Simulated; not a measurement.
# A point defect in LiNbO3: N on an O site, part 2 of 3

What does a N on an O site cost in LiNbO3, and how do its neighbours move? It is set in a cell of 40 host atoms, in the charges +1, 0, -1.

DFT PBE, scalar-relativistic, plane waves, PAW. The steps go on from the part before.

### 5 Screening of the host, by linear response

The input, input.yaml:

```yaml
crystal:
  lattice:
    - [2.6227024221, 1.5142179494, 4.8170482717]
    - [-2.6227024221, 1.5142179494, 4.8170482717]
    - [0.0, -3.0284358988, 4.8170482717]
  atoms:
    - { symbol: Li, position: [0.6428904833, 0.6428904833, 0.6428904833] }
    - { symbol: Li, position: [0.3571095167, 0.3571095167, 0.3571095167] }
    - { symbol: Nb, position: [0.8557844099, 0.8557844099, 0.8557844099] }
    - { symbol: Nb, position: [0.1442155901, 0.1442155901, 0.1442155901] }
    - { symbol: O, position: [0.0440767712, 0.4374448816, 0.7867164489] }
    - { symbol: O, position: [0.7867164489, 0.0440767712, 0.4374448816] }
    - { symbol: O, position: [0.4374448816, 0.7867164489, 0.0440767712] }
    - { symbol: O, position: [0.9559232288, 0.5625551184, 0.2132835511] }
    - { symbol: O, position: [0.2132835511, 0.9559232288, 0.5625551184] }
    - { symbol: O, position: [0.5625551184, 0.2132835511, 0.9559232288] }
basis:
  ecutwfc: 420
kpoints:
  mp_grid: { grid: [6, 6, 6] }
hamiltonian:
  xc: pbe
scf:
  occupations: { method: fixed }
output: {}
phonons:
  method: dfpt
  dielectric: true
  rigid_motions: translations
```

On the command line:

```console
dft run input.yaml --threads 4 --pin off --max-ram 10240MiB --backend cpu --events-out ev --progress --plain --runs-dir out
```

Standard output, shortened:

```text
Warning: RAYON_NUM_THREADS=4 ignored (pool sized by the plan → 4); use --threads N
[...]
Pseudopotentials: kind: paw
Pseudopotential: Li, paw, valence charge 3, recommended cutoff 420 eV (normal), Li.paw
Pseudopotential: Nb, paw, valence charge 13, recommended cutoff 420 eV (normal), Nb.paw
Pseudopotential: O, paw, valence charge 6, recommended cutoff 420 eV (normal), O.paw
Functional definition: PBE
[...]
Crystal: 10 atoms, lattice volume = 114.781 Å³
[...]
        228.27      2            81.4472
        250.98      2             0.0000
        266.04      1             0.0643
        273.29      2             0.0000
        316.33      1             0.0000
        377.63      2            12.5314
        391.93      1             6.7940
        443.08      1             0.0000
        450.06      2             0.0000
        573.45      2            94.9606
        585.96      1            24.8479
        658.85      2             0.0000
        705.49      1             0.0000
        780.02      1             8.0560
```

It took 1.8 min on 4 threads of Intel Xeon 6975P-C (Granite Rapids), shared host; peak memory 2.4 GiB.

The static tensor (mean 25.44) goes into the defect inputs, where it screens the image charges.

### 6 The perfect supercell

The input, input.yaml:

```yaml
crystal:
  lattice:
    - [-5.2454048441, -3.0284358988, 4.8170482717]
    - [5.2454048441, -3.0284358988, 4.8170482717]
    - [0.0, 6.0568717976, 4.8170482717]
  atoms:
    - { symbol: Li, position: [0.6428904833, 0.6428904833, 0.6428904833] }
    - { symbol: Li, position: [0.1428904833, 0.1428904833, 0.6428904833] }
    - { symbol: Li, position: [0.1428904833, 0.6428904833, 0.1428904833] }
    - { symbol: Li, position: [0.6428904833, 0.1428904833, 0.1428904833] }
    - { symbol: Li, position: [0.3571095167, 0.3571095167, 0.3571095167] }
    - { symbol: Li, position: [0.8571095167, 0.8571095167, 0.3571095167] }
    - { symbol: Li, position: [0.8571095167, 0.3571095167, 0.8571095167] }
    - { symbol: Li, position: [0.3571095167, 0.8571095167, 0.8571095167] }
    - { symbol: Nb, position: [0.8557844099, 0.8557844099, 0.8557844099] }
    - { symbol: Nb, position: [0.3557844099, 0.3557844099, 0.8557844099] }
    - { symbol: Nb, position: [0.3557844099, 0.8557844099, 0.3557844099] }
    - { symbol: Nb, position: [0.8557844099, 0.3557844099, 0.3557844099] }
    - { symbol: Nb, position: [0.1442155901, 0.1442155901, 0.1442155901] }
    - { symbol: Nb, position: [0.6442155901, 0.6442155901, 0.1442155901] }
    - { symbol: Nb, position: [0.6442155901, 0.1442155901, 0.6442155901] }
    - { symbol: Nb, position: [0.1442155901, 0.6442155901, 0.6442155901] }
    - { symbol: O, position: [0.6120806652, 0.4153966101, 0.2407608264] }
    - { symbol: O, position: [0.1120806652, 0.9153966101, 0.2407608264] }
    - { symbol: O, position: [0.1120806652, 0.4153966101, 0.7407608264] }
    - { symbol: O, position: [0.6120806652, 0.9153966101, 0.7407608264] }
    - { symbol: O, position: [0.2407608264, 0.6120806652, 0.4153966101] }
    - { symbol: O, position: [0.7407608264, 0.1120806652, 0.4153966101] }
    - { symbol: O, position: [0.7407608264, 0.6120806652, 0.9153966101] }
    - { symbol: O, position: [0.2407608264, 0.1120806652, 0.9153966101] }
    - { symbol: O, position: [0.4153966101, 0.2407608264, 0.6120806652] }
    - { symbol: O, position: [0.9153966101, 0.7407608264, 0.6120806652] }
    - { symbol: O, position: [0.9153966101, 0.2407608264, 0.1120806652] }
    - { symbol: O, position: [0.4153966101, 0.7407608264, 0.1120806652] }
    - { symbol: O, position: [0.3879193348, 0.5846033899, 0.7592391736] }
    - { symbol: O, position: [0.8879193348, 0.0846033899, 0.7592391736] }
    - { symbol: O, position: [0.8879193348, 0.5846033899, 0.2592391736] }
    - { symbol: O, position: [0.3879193348, 0.0846033899, 0.2592391736] }
    - { symbol: O, position: [0.7592391736, 0.3879193348, 0.5846033899] }
    - { symbol: O, position: [0.2592391736, 0.8879193348, 0.5846033899] }
    - { symbol: O, position: [0.2592391736, 0.3879193348, 0.0846033899] }
    - { symbol: O, position: [0.7592391736, 0.8879193348, 0.0846033899] }
    - { symbol: O, position: [0.5846033899, 0.7592391736, 0.3879193348] }
    - { symbol: O, position: [0.0846033899, 0.2592391736, 0.3879193348] }
    - { symbol: O, position: [0.0846033899, 0.7592391736, 0.8879193348] }
    - { symbol: O, position: [0.5846033899, 0.2592391736, 0.8879193348] }
basis:
  ecutwfc: 420
  xc_grid: 2
kpoints:
  mp_grid: { grid: [2, 2, 2], shift: [0.5, 0.5, 0.5] }
hamiltonian:
  xc: pbe
scf:
  occupations: { method: gaussian, width: 0.01 }
output:
  forces: true
  stress: true
  eigenvalues: true
```

On the command line:

```console
dft run input.yaml --threads 4 --pin off --max-ram 10240MiB --backend cpu --events-out ev --progress --plain --runs-dir out
```

Standard output, shortened:

```text
Warning: RAYON_NUM_THREADS=4 ignored (pool sized by the plan → 4); use --threads N
[...]
[... 5 set-up lines as earlier in the session ...]
[...]
Crystal: 40 atoms, lattice volume = 459.124 Å³
[...]
  atom   4  Li     0.00000000    -0.00000000     0.00001093
  atom   5  Li    -0.00000000     0.00000000    -0.00001093
  atom   6  Li    -0.00000000     0.00000000    -0.00001093
  atom   7  Li    -0.00000000     0.00000000    -0.00001093
  atom   8  Li    -0.00000000     0.00000000    -0.00001093
[...]
--- Stress (GPa, compression-positive) ---
       -0.008652      -0.000000      -0.000000
        0.000000      -0.008652      -0.000000
       -0.000000       0.000000      -0.003323
  P = ⅓ Tr σ = -0.0069 GPa (-0.069 kbar)
--- Band table (eV) ---
[...]
```

It took 1.5 s on 4 threads of Intel Xeon 6975P-C (Granite Rapids), shared host; peak memory 1.1 GiB.

The supercell's rows, in vectors of the relaxed cell: -1 1 1; 1 -1 1; 1 1 -1.

### 7 Making the defect

The atom at (0.612, 0.415, 0.241) of the supercell is replaced. The other atoms start on their ideal sites. Its neighbours are 1 Nb at 1.89 Å, 1 Nb at 2.15 Å, 1 Li at 2.17 Å.

### 8 Charge state 0

input.yaml: that of step 6 with these lines changed.

```diff
@@ -10,3 +10,3 @@
     - { symbol: Li, position: [0.6428904833, 0.1428904833, 0.1428904833] }
-    - { symbol: Li, position: [0.3571095167, 0.3571095167, 0.3571095167] }
+    - { symbol: Li, position: [0.3571095167, 0.3571095167, 0.3571095167], spin: 0.25 }
     - { symbol: Li, position: [0.8571095167, 0.8571095167, 0.3571095167] }
@@ -17,8 +17,8 @@
     - { symbol: Nb, position: [0.3557844099, 0.8557844099, 0.3557844099] }
-    - { symbol: Nb, position: [0.8557844099, 0.3557844099, 0.3557844099] }
+    - { symbol: Nb, position: [0.8557844099, 0.3557844099, 0.3557844099], spin: 0.25 }
     - { symbol: Nb, position: [0.1442155901, 0.1442155901, 0.1442155901] }
-    - { symbol: Nb, position: [0.6442155901, 0.6442155901, 0.1442155901] }
+    - { symbol: Nb, position: [0.6442155901, 0.6442155901, 0.1442155901], spin: 0.25 }
     - { symbol: Nb, position: [0.6442155901, 0.1442155901, 0.6442155901] }
     - { symbol: Nb, position: [0.1442155901, 0.6442155901, 0.6442155901] }
-    - { symbol: O, position: [0.6120806652, 0.4153966101, 0.2407608264] }
+    - { symbol: "N", position: [0.6120806652, 0.4153966101, 0.2407608264], spin: 0.25 }
     - { symbol: O, position: [0.1120806652, 0.9153966101, 0.2407608264] }
@@ -46,2 +46,18 @@
     - { symbol: O, position: [0.5846033899, 0.2592391736, 0.8879193348] }
+  host:
+    lattice:
+      - [2.6227024221, 1.5142179494, 4.8170482717]
+      - [-2.6227024221, 1.5142179494, 4.8170482717]
+      - [0.0, -3.0284358988, 4.8170482717]
+    atoms:
+      - { symbol: Li, position: [0.6428904833, 0.6428904833, 0.6428904833] }
+      - { symbol: Li, position: [0.3571095167, 0.3571095167, 0.3571095167] }
+      - { symbol: Nb, position: [0.8557844099, 0.8557844099, 0.8557844099] }
+      - { symbol: Nb, position: [0.1442155901, 0.1442155901, 0.1442155901] }
+      - { symbol: O, position: [0.0440767712, 0.4374448816, 0.7867164489] }
+      - { symbol: O, position: [0.7867164489, 0.0440767712, 0.4374448816] }
+      - { symbol: O, position: [0.4374448816, 0.7867164489, 0.0440767712] }
+      - { symbol: O, position: [0.9559232288, 0.5625551184, 0.2132835511] }
+      - { symbol: O, position: [0.2132835511, 0.9559232288, 0.5625551184] }
+      - { symbol: O, position: [0.5625551184, 0.2132835511, 0.9559232288] }
 basis:
@@ -57,3 +73,13 @@
   forces: true
-  stress: true
+  stress: false
   eigenvalues: true
+  populations: true
+  charged_corrections:
+    defect_position: [0.61208067, 0.41539661, 0.24076083]
+    epsilon: [[31.6846, 0.0, 0.0], [0.0, 31.6846, 0.0], [0.0, 0.0, 12.9625]]
+magnetization:
+  spin_polarized: true
+relax:
+  adjacent_minimum: "off"
+  f_tol: 0.025
+  max_steps: 45
```

On the command line:

```console
dft run input.yaml --threads 4 --pin off --max-ram 10240MiB --backend cpu --events-out ev --progress --plain --runs-dir out
```

Standard output, shortened:

```text
Warning: RAYON_NUM_THREADS=4 ignored (pool sized by the plan → 4); use --threads N
[...]
[... 3 set-up lines as earlier in the session ...]
Pseudopotential: N, paw, valence charge 5, recommended cutoff 420 eV (normal), N.paw
[... 1 set-up line as earlier in the session ...]
[...]
spin=Collinear: Resta preconditioning applied to the charge; magnetization (m = ρ↑ − ρ↓) channel mixes plain (no charge-response kernel on spin).
[...]
relax step   1: F+E_penalty+E_count = -51530.74025706 eV  Δ(F+E_penalty+E_count) = +0.000e0 eV  max|allowed force component| = 1.292e0 eV/Å  Δτ_max = 0.0000 Å  (13 SCF iters, dr2 threshold 1.56e-5 eV, accepted)
[...]
relax step   2: F+E_penalty+E_count = -51530.85700136 eV  Δ(F+E_penalty+E_count) = -1.167e-1 eV  max|allowed force component| = 4.740e-1 eV/Å  Δτ_max = 0.0523 Å  (7 SCF iters, dr2 threshold 1.00e-4 eV, accepted)
```

### 9 More of the same log: N on a O site (f), charge +0, atoms relaxed at the host's cell

The log, continued, shortened:

```text
SCF iter   1: F=—  HF=-51530.875775 eV  |F-HF|=—  |Δ(HF+E_count)|=         —  Δρ=1.51e-3 (↑1.07e-3 ↓1.51e-3)  dr2=1.25e-2  dr2_m=2.16e-3  M=1.000 μB ∫|m|=1.131 μB  β_m=0.65  ethr=3.64e-5  ⟨swp⟩=3.0  Hψ=2788  notcnv=0  defer=258
[...]
spin=Collinear: Resta preconditioning applied to the charge; magnetization (m = ρ↑ − ρ↓) channel mixes plain (no charge-response kernel on spin).
[...]
  atom   2  Li     0.00464595    -0.00010947    -0.00139630
  atom   3  Li     0.00125615    -0.00336473     0.00277643
  atom   4  Li    -0.00202000     0.00141133     0.00186455
  atom   5  Li     0.00247739    -0.00093245    -0.00458005
  atom   6  Li    -0.00292505     0.00021080    -0.00060433
  atom   7  Li    -0.00197946    -0.00245564     0.00040793
  atom   8  Li     0.00078053    -0.00319050    -0.00028959
[...]
--- Band table (eV; the first three rows and the last of 8) ---
[...]
```

### 10 The output, continued: N on a O site (f), charge +0, atoms relaxed at the host's cell

The log, continued, shortened:

```text
[...]
--- Relaxed structure (11 steps of the walk, 11 accepted, 0 SCFs on fresh bases) ---
  F+E_penalty+E_count = -51530.90808171 eV   max|allowed force component| = 2.414e-2 eV/Å
  atoms:
    - { symbol: Li, position: [0.6395795287642387, 0.6439989119469789, 0.6441467323638344] }
    - { symbol: Li, position: [0.14445828065640648, 0.1446356025732642, 0.6392616960458457] }
[...]
    27      O      6.6838    -0.0002
    28      O      6.6797     0.0011
    29      O      6.6708     0.0065
    30      O      6.6734     0.0076
    31      O      6.6757     0.0090
    32      O      6.6627     0.0558
    33      O      6.6789     0.0005
    34      O      6.6793     0.0007
    35      O      6.6788     0.0020
    36      O      6.6696     0.0414
    37      O      6.7058     0.0065
    38      O      6.6819     0.0013
    39      O      6.6698     0.0110
  spilling = 0.005593 (of n_electrons = 271.000000)
```

It took 2.3 min on 4 threads of Intel Xeon 6975P-C (Granite Rapids), shared host; peak memory 2.1 GiB.

The steps of the relaxation:

| step | energy from step 1 (eV/cell) | largest force component (eV/Å) |
| --- | --- | --- |
| 1 | 0.0000 | 1.2915 |
| 2 | -0.1167 | 0.4740 |
| 3 | -0.1419 | 0.3321 |
| 4 | -0.1522 | 0.2205 |
| 5 | -0.1626 | 0.0739 |
| 6 | -0.1647 | 0.0875 |
| 7 | -0.1661 | 0.0497 |
| 8 | -0.1667 | 0.0383 |
| 9 | -0.1676 | 0.0387 |
| 10 | -0.1678 | 0.0242 |
| 11 | -0.1678 | 0.0241 |

Step 1 is the start. Step 11 solves the same geometry again.

The atom that moved most is Li4, by 0.11 Å.

Total moment 1.00 μB. The largest moments inside atomic spheres (μB): N17 (0.56).

### 11 A further run, with the input changed

The input, input.yaml:

```yaml
crystal:
  lattice:
    - [-5.2454048441, -3.0284358988, 4.8170482717]
    - [5.2454048441, -3.0284358988, 4.8170482717]
    - [0.0, 6.0568717976, 4.8170482717]
  atoms:
    - { symbol: Li, position: [0.6395795288, 0.6439989119, 0.6441467324] }
    - { symbol: Li, position: [0.1444582807, 0.1446356026, 0.639261696] }
    - { symbol: Li, position: [0.1443369867, 0.64373522, 0.1390437055] }
    - { symbol: Li, position: [0.6441434574, 0.1326236661, 0.1540670165] }
    - { symbol: Li, position: [0.3467392286, 0.3533050363, 0.3540458491], spin: 0.25 }
    - { symbol: Li, position: [0.8658278018, 0.8550746957, 0.3616554279] }
    - { symbol: Li, position: [0.8559209326, 0.3523717604, 0.8619550466] }
    - { symbol: Li, position: [0.3542948484, 0.8608898432, 0.8592377245] }
    - { symbol: Nb, position: [0.8586563343, 0.859067949, 0.8529263391] }
    - { symbol: Nb, position: [0.3567192535, 0.3524049974, 0.8570236187] }
    - { symbol: Nb, position: [0.3525720224, 0.8553904027, 0.3553749888] }
    - { symbol: Nb, position: [0.8562258904, 0.3652208563, 0.3534108887], spin: 0.25 }
    - { symbol: Nb, position: [0.1404706308, 0.1453758733, 0.1459269886] }
    - { symbol: Nb, position: [0.6438450095, 0.6527198786, 0.1410467509], spin: 0.25 }
    - { symbol: Nb, position: [0.6450676163, 0.1428785369, 0.6408061234] }
    - { symbol: Nb, position: [0.1456784464, 0.6415541857, 0.6457927653] }
    - { symbol: "N", position: [0.6138464648, 0.4107853126, 0.2426148974], spin: 0.25 }
    - { symbol: O, position: [0.1106768038, 0.9154054608, 0.2410240026] }
    - { symbol: O, position: [0.1106622266, 0.4135379753, 0.7395088383] }
    - { symbol: O, position: [0.6138344027, 0.9150157792, 0.7422572541] }
    - { symbol: O, position: [0.2390011977, 0.6116202105, 0.4155416249] }
    - { symbol: O, position: [0.7480735479, 0.1035746339, 0.4197675918] }
    - { symbol: O, position: [0.7416812432, 0.6114102461, 0.9168332284] }
    - { symbol: O, position: [0.2404290332, 0.1125768547, 0.9167040616] }
    - { symbol: O, position: [0.4152261376, 0.2380516475, 0.6116545647] }
    - { symbol: O, position: [0.9162891524, 0.7414034795, 0.6140648104] }
    - { symbol: O, position: [0.9123586261, 0.2442029692, 0.1104724191] }
    - { symbol: O, position: [0.4136104551, 0.745233825, 0.1088291962] }
    - { symbol: O, position: [0.3868377616, 0.5824578668, 0.7587039115] }
    - { symbol: O, position: [0.8896845089, 0.087679434, 0.7587292082] }
    - { symbol: O, position: [0.8939105576, 0.591777992, 0.2601922866] }
    - { symbol: O, position: [0.3875864452, 0.0825617306, 0.2584397928] }
    - { symbol: O, position: [0.7528666513, 0.3916718408, 0.5803963796] }
    - { symbol: O, position: [0.2593388103, 0.8881547566, 0.584429524] }
    - { symbol: O, position: [0.2569177098, 0.3881677372, 0.0838291838] }
    - { symbol: O, position: [0.7618312417, 0.8916574617, 0.0826531764] }
    - { symbol: O, position: [0.582130268, 0.7544546307, 0.3872924809] }
    - { symbol: O, position: [0.087184264, 0.2571997514, 0.3838326217] }
    - { symbol: O, position: [0.0860483152, 0.7598854311, 0.8879841776] }
    - { symbol: O, position: [0.5854379066, 0.2602655565, 0.8885231055] }
  host:
    lattice:
      - [2.6227024221, 1.5142179494, 4.8170482717]
      - [-2.6227024221, 1.5142179494, 4.8170482717]
      - [0.0, -3.0284358988, 4.8170482717]
    atoms:
      - { symbol: Li, position: [0.6428904833, 0.6428904833, 0.6428904833] }
      - { symbol: Li, position: [0.3571095167, 0.3571095167, 0.3571095167] }
      - { symbol: Nb, position: [0.8557844099, 0.8557844099, 0.8557844099] }
      - { symbol: Nb, position: [0.1442155901, 0.1442155901, 0.1442155901] }
      - { symbol: O, position: [0.0440767712, 0.4374448816, 0.7867164489] }
      - { symbol: O, position: [0.7867164489, 0.0440767712, 0.4374448816] }
      - { symbol: O, position: [0.4374448816, 0.7867164489, 0.0440767712] }
      - { symbol: O, position: [0.9559232288, 0.5625551184, 0.2132835511] }
      - { symbol: O, position: [0.2132835511, 0.9559232288, 0.5625551184] }
      - { symbol: O, position: [0.5625551184, 0.2132835511, 0.9559232288] }
basis:
  ecutwfc: 420
  xc_grid: 2
kpoints:
  mp_grid: { grid: [1, 1, 1], shift: [0.5, 0.5, 0.5] }
hamiltonian:
  xc: pbe
scf:
  occupations: { method: gaussian, width: 0.01 }
  algorithm: direct_min
output:
  forces: true
  eigenvalues: true
magnetization:
  spin_polarized: true
```

On the command line:

```console
dft run input.yaml --threads 4 --pin off --max-ram 10240MiB --backend cpu --events-out ev --progress --plain --runs-dir out
```

Standard output, shortened:

```text
Warning: RAYON_NUM_THREADS=4 ignored (pool sized by the plan → 4); use --threads N
[...]
[... 5 set-up lines as earlier in the session ...]
[...]
Fermi energy:    7.104192 eV
[...]
--- Forces (eV/Å), atoms counted from 1 ---
  atom   1  Li    -0.00008699     0.00517252    -0.05093504
  atom   2  Li     0.00555061    -0.00443395    -0.05196682
  atom   3  Li    -0.00410750    -0.00711864    -0.04691579
  atom   4  Li    -0.01706388     0.00816152    -0.06192131
  atom   5  Li     0.00295594    -0.00073825     0.05963334
  atom   6  Li    -0.01053175    -0.00130996     0.04911979
  atom   7  Li    -0.00996747     0.00512312     0.05260181
  atom   8  Li     0.00690141    -0.00258057     0.05573476
[...]
--- Band table (eV) ---
[...]
```

Run time: 18 s. Hardware: 4 threads of Intel Xeon 6975P-C (Granite Rapids), shared host; peak memory 1.3 GiB.

### 12 Checking the result

The program finished normally, with warnings (stability check not made). Convergence says nothing about whether the input makes sense.

In the input, kpoints.mp_grid.grid is [1, 1, 1]. One k-point can't sample the Brillouin zone of so small a cell.

To undo it: set kpoints.mp_grid.grid to [2, 2, 2].

| run | ending | energy change | gap (eV) | abs. moment (μB) | force (eV/Å) | cycles | time |
| --- | --- | --- | --- | --- | --- | --- | --- |
| step 8 | converged | 0 | 0.81 | 1.14 | 0.02 | - | 2.3 min |
| altered | converged | +13.8 meV/atom | 0.88 | 1.15 | 0.17 | 13 | 18 s |

Changing the k-point mesh and solver moves the energy by +13.8 meV/atom, and the gap on the mesh goes from 0.81 to 0.88 eV and the largest force goes from 0.02 to 0.17 eV/Å. Sampling errors of the energy have no fixed sign. Of the settings changed, the mesh is the one that moves energies this far. A gap read on a mesh depends on which points the mesh holds, and a coarse mesh shifts the density too.

(Continued in part 3 of 3.)
